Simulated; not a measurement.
## Molecular dynamics of RbLa2TaTi2O10

Input file:

```yaml
accuracy: low
crystal:
  lattice:
    - [-5.590477, 0.0, 0.0]
    - [0.0, -5.596554, 0.0]
    - [-0.150934, 0.0, 15.80149]
  atoms:
    - { symbol: Rb, position: [0.99998, 0.5, 0.50755] }
    - { symbol: La, position: [0.993245, 0.5, 0.84251] }
    - { symbol: La, position: [0.999422, 0.5, 0.13062] }
    - { symbol: Ti, position: [0.5153, 0.5, 0.997993] }
    - { symbol: Ti, position: [0.499692, 0.5, 0.709298] }
    - { symbol: Ta, position: [0.500306, 0.5, 0.284304] }
    - { symbol: O, position: [0.510163, 0.5, 0.877582] }
    - { symbol: O, position: [0.511856, 0.5, 0.131571] }
    - { symbol: O, position: [0.2502115, 0.7495415, 0.74684] }
    - { symbol: O, position: [0.2502115, 0.2504585, 0.74684] }
    - { symbol: O, position: [0.7527205, 0.2504385, 0.253918] }
    - { symbol: O, position: [0.7527205, 0.7495615, 0.253918] }
    - { symbol: O, position: [0.500998, 0.5, 0.599795] }
    - { symbol: O, position: [0.498085, 0.5, 0.400259] }
    - { symbol: O, position: [0.7890435, 0.2626225, 0.008501] }
    - { symbol: O, position: [0.7890435, 0.7373775, 0.008501] }
    - { symbol: Rb, position: [0.49998, 0.0, 0.50755] }
    - { symbol: La, position: [0.493245, 0.0, 0.84251] }
    - { symbol: La, position: [0.499422, 0.0, 0.13062] }
    - { symbol: Ti, position: [0.0153, 0.0, 0.997993] }
    - { symbol: Ti, position: [0.999692, 0.0, 0.709298] }
    - { symbol: Ta, position: [0.000306, 0.0, 0.284304] }
    - { symbol: O, position: [0.010163, 0.0, 0.877582] }
    - { symbol: O, position: [0.011856, 0.0, 0.131571] }
    - { symbol: O, position: [0.7502115, 0.2495415, 0.74684] }
    - { symbol: O, position: [0.7502115, 0.7504585, 0.74684] }
    - { symbol: O, position: [0.2527205, 0.7504385, 0.253918] }
    - { symbol: O, position: [0.2527205, 0.2495615, 0.253918] }
    - { symbol: O, position: [0.000998, 0.0, 0.599795] }
    - { symbol: O, position: [0.998085, 0.0, 0.400259] }
    - { symbol: O, position: [0.2890435, 0.7626225, 0.008501] }
    - { symbol: O, position: [0.2890435, 0.2373775, 0.008501] }
basis:
  ecutwfc: 420.0
kpoints:
  mp_grid: { grid: [2, 2, 1] }
hamiltonian:
  xc: pbe
  dispersion: d3bj
scf:
  occupations: { method: fermi_dirac, width: 0.05 }
  lower_state_search: "off"
md:
  timestep: 1
  n_steps: 120
  ensemble: nvt_nose_hoover
  temperature: 700.0
  initial_velocities: maxwell_boltzmann
  seed: 960985
  nose_hoover: { tau: 100.0, chain_length: 5 }
```

Launched with:

```bash
$ dft run input.yaml --threads 2 --pin off --max-ram 5120MiB --backend cpu --events-out ev --progress --plain --runs-dir out
```

It starts from an unrelaxed structure (largest force component 1.98 eV/Å).

Output, in part (step lines):

```
md step     0: t =     0.00 fs  T =   700.0 K  F+E_penalty+E_count = -72802.16525225 eV  E_kin = 2.804942 eV  conserved = -72799.36031027 eV  (12 SCF iters)
md step     1: t =     1.00 fs  T =   696.1 K  F+E_penalty+E_count = -72802.14968569 eV  E_kin = 2.789416 eV  conserved = -72799.36026988 eV  (10 SCF iters)
md step     2: t =     2.00 fs  T =   689.2 K  F+E_penalty+E_count = -72802.12198181 eV  E_kin = 2.761742 eV  conserved = -72799.36024371 eV  (10 SCF iters)
md step     3: t =     3.00 fs  T =   679.4 K  F+E_penalty+E_count = -72802.08255741 eV  E_kin = 2.722344 eV  conserved = -72799.36022976 eV  (10 SCF iters)
md step     4: t =     4.00 fs  T =   666.7 K  F+E_penalty+E_count = -72802.03167793 eV  E_kin = 2.671501 eV  conserved = -72799.36022152 eV  (10 SCF iters)
md step     5: t =     5.00 fs  T =   651.2 K  F+E_penalty+E_count = -72801.96956531 eV  E_kin = 2.609455 eV  conserved = -72799.36020869 eV  (4 SCF iters)
md step     6: t =     6.00 fs  T =   633.0 K  F+E_penalty+E_count = -72801.89655975 eV  E_kin = 2.536567 eV  conserved = -72799.36017857 eV  (3 SCF iters)
md step     7: t =     7.00 fs  T =   612.3 K  F+E_penalty+E_count = -72801.81331491 eV  E_kin = 2.453517 eV  conserved = -72799.36011721 eV  (4 SCF iters)
[... lines left out ...]
```

The steps, from the saved trajectory:

```json
{"time (fs)": "0.0", "T (K)": "700", "potential energy less start (eV)": "0.000", "conserved less start (meV/atom)": "0.00"}
{"time (fs)": "4.0", "T (K)": "667", "potential energy less start (eV)": "0.134", "conserved less start (meV/atom)": "0.00"}
{"time (fs)": "8.0", "T (K)": "589", "potential energy less start (eV)": "0.444", "conserved less start (meV/atom)": "0.01"}
{"time (fs)": "12.0", "T (K)": "487", "potential energy less start (eV)": "0.856", "conserved less start (meV/atom)": "0.04"}
{"time (fs)": "16.0", "T (K)": "413", "potential energy less start (eV)": "1.155", "conserved less start (meV/atom)": "0.06"}
{"time (fs)": "20.0", "T (K)": "413", "potential energy less start (eV)": "1.162", "conserved less start (meV/atom)": "0.05"}
{"time (fs)": "24.0", "T (K)": "470", "potential energy less start (eV)": "0.939", "conserved less start (meV/atom)": "0.02"}
{"time (fs)": "28.0", "T (K)": "534", "potential energy less start (eV)": "0.695", "conserved less start (meV/atom)": "0.01"}
{"time (fs)": "32.0", "T (K)": "568", "potential energy less start (eV)": "0.571", "conserved less start (meV/atom)": "0.01"}
{"time (fs)": "36.0", "T (K)": "577", "potential energy less start (eV)": "0.553", "conserved less start (meV/atom)": "0.02"}
{"time (fs)": "40.0", "T (K)": "573", "potential energy less start (eV)": "0.586", "conserved less start (meV/atom)": "0.01"}
{"time (fs)": "44.0", "T (K)": "552", "potential energy less start (eV)": "0.687", "conserved less start (meV/atom)": "0.01"}
{"time (fs)": "48.0", "T (K)": "514", "potential energy less start (eV)": "0.860", "conserved less start (meV/atom)": "0.03"}
{"time (fs)": "52.0", "T (K)": "490", "potential energy less start (eV)": "0.977", "conserved less start (meV/atom)": "0.05"}
{"time (fs)": "56.0", "T (K)": "512", "potential energy less start (eV)": "0.908", "conserved less start (meV/atom)": "0.04"}
{"time (fs)": "60.0", "T (K)": "563", "potential energy less start (eV)": "0.731", "conserved less start (meV/atom)": "0.01"}
{"time (fs)": "64.0", "T (K)": "591", "potential energy less start (eV)": "0.646", "conserved less start (meV/atom)": "0.00"}
{"time (fs)": "68.0", "T (K)": "572", "potential energy less start (eV)": "0.756", "conserved less start (meV/atom)": "0.01"}
{"time (fs)": "72.0", "T (K)": "528", "potential energy less start (eV)": "0.963", "conserved less start (meV/atom)": "0.04"}
{"time (fs)": "76.0", "T (K)": "504", "potential energy less start (eV)": "1.091", "conserved less start (meV/atom)": "0.04"}
{"time (fs)": "80.0", "T (K)": "512", "potential energy less start (eV)": "1.088", "conserved less start (meV/atom)": "0.03"}
{"time (fs)": "84.0", "T (K)": "530", "potential energy less start (eV)": "1.050", "conserved less start (meV/atom)": "0.02"}
{"time (fs)": "88.0", "T (K)": "548", "potential energy less start (eV)": "1.016", "conserved less start (meV/atom)": "0.03"}
{"time (fs)": "92.0", "T (K)": "576", "potential energy less start (eV)": "0.942", "conserved less start (meV/atom)": "0.03"}
{"time (fs)": "96.0", "T (K)": "603", "potential energy less start (eV)": "0.876", "conserved less start (meV/atom)": "0.02"}
{"time (fs)": "100.0", "T (K)": "612", "potential energy less start (eV)": "0.884", "conserved less start (meV/atom)": "0.02"}
{"time (fs)": "104.0", "T (K)": "609", "potential energy less start (eV)": "0.939", "conserved less start (meV/atom)": "0.04"}
{"time (fs)": "108.0", "T (K)": "613", "potential energy less start (eV)": "0.963", "conserved less start (meV/atom)": "0.04"}
{"time (fs)": "112.0", "T (K)": "633", "potential energy less start (eV)": "0.924", "conserved less start (meV/atom)": "0.03"}
{"time (fs)": "116.0", "T (K)": "649", "potential energy less start (eV)": "0.900", "conserved less start (meV/atom)": "0.02"}
{"time (fs)": "120.0", "T (K)": "638", "potential energy less start (eV)": "0.983", "conserved less start (meV/atom)": "0.02"}
```

All steps were run. The conserved energy stayed within 0.061 meV per atom of its start (net change 0.021 meV per atom), so the integration is sound. The mean temperature of the second half is 17 % below the set value. A run of 0.12 ps of so small a system gives no equilibrium averages. Limits of this set-up: coarse k mesh, low accuracy level.

Mean squared displacements from the first frame to the last, about the centre of mass: Rb 0.33 Å², La 0.07 Å², Ti 0.02 Å², Ta 0.08 Å², O 0.17 Å².

Last frame:

```xyz
32
Lattice="-5.5905 0.0000 0.0000 0.0000 -5.5966 0.0000 -0.1509 0.0000 15.8015" Properties=species:S:1:pos:R:3
Rb -5.807 -3.188 8.113
La -5.607 -2.936 13.354
La -5.796 -2.853 2.046
Ti -3.033 -2.729 15.708
Ti -2.786 -2.823 11.356
Ta -2.840 -2.562 4.237
O -2.389 -2.700 13.984
O -3.019 -2.658 2.004
O -1.339 -4.261 11.884
O -1.418 -1.536 11.774
O -4.386 -1.449 3.966
O -4.115 -4.190 4.131
O -2.993 -2.820 9.708
O -2.614 -2.238 6.019
O -3.941 -0.929 -0.144
O -4.762 -3.628 -0.114
Rb -2.623 -0.587 8.276
La -2.722 -0.065 13.517
La -3.097 0.189 2.144
Ti -0.158 -0.025 15.733
Ti -5.634 -0.049 11.353
Ta -0.079 0.105 4.329
O -0.236 0.231 13.928
O 0.173 0.371 1.961
O -4.062 -1.559 12.078
O -4.295 -4.351 12.008
O -1.528 -4.122 3.834
O -1.457 -1.279 3.576
O -0.012 -0.196 9.697
O -5.896 0.167 6.084
O -1.987 -4.311 0.247
O -1.297 -1.267 0.289
```

Run time: 14 min on 2 threads of Intel(R) Xeon(R) Platinum 8259CL CPU @ 2.50GHz (Skylake/Cascade Lake), on a shared host, peak memory 1.5 GiB.
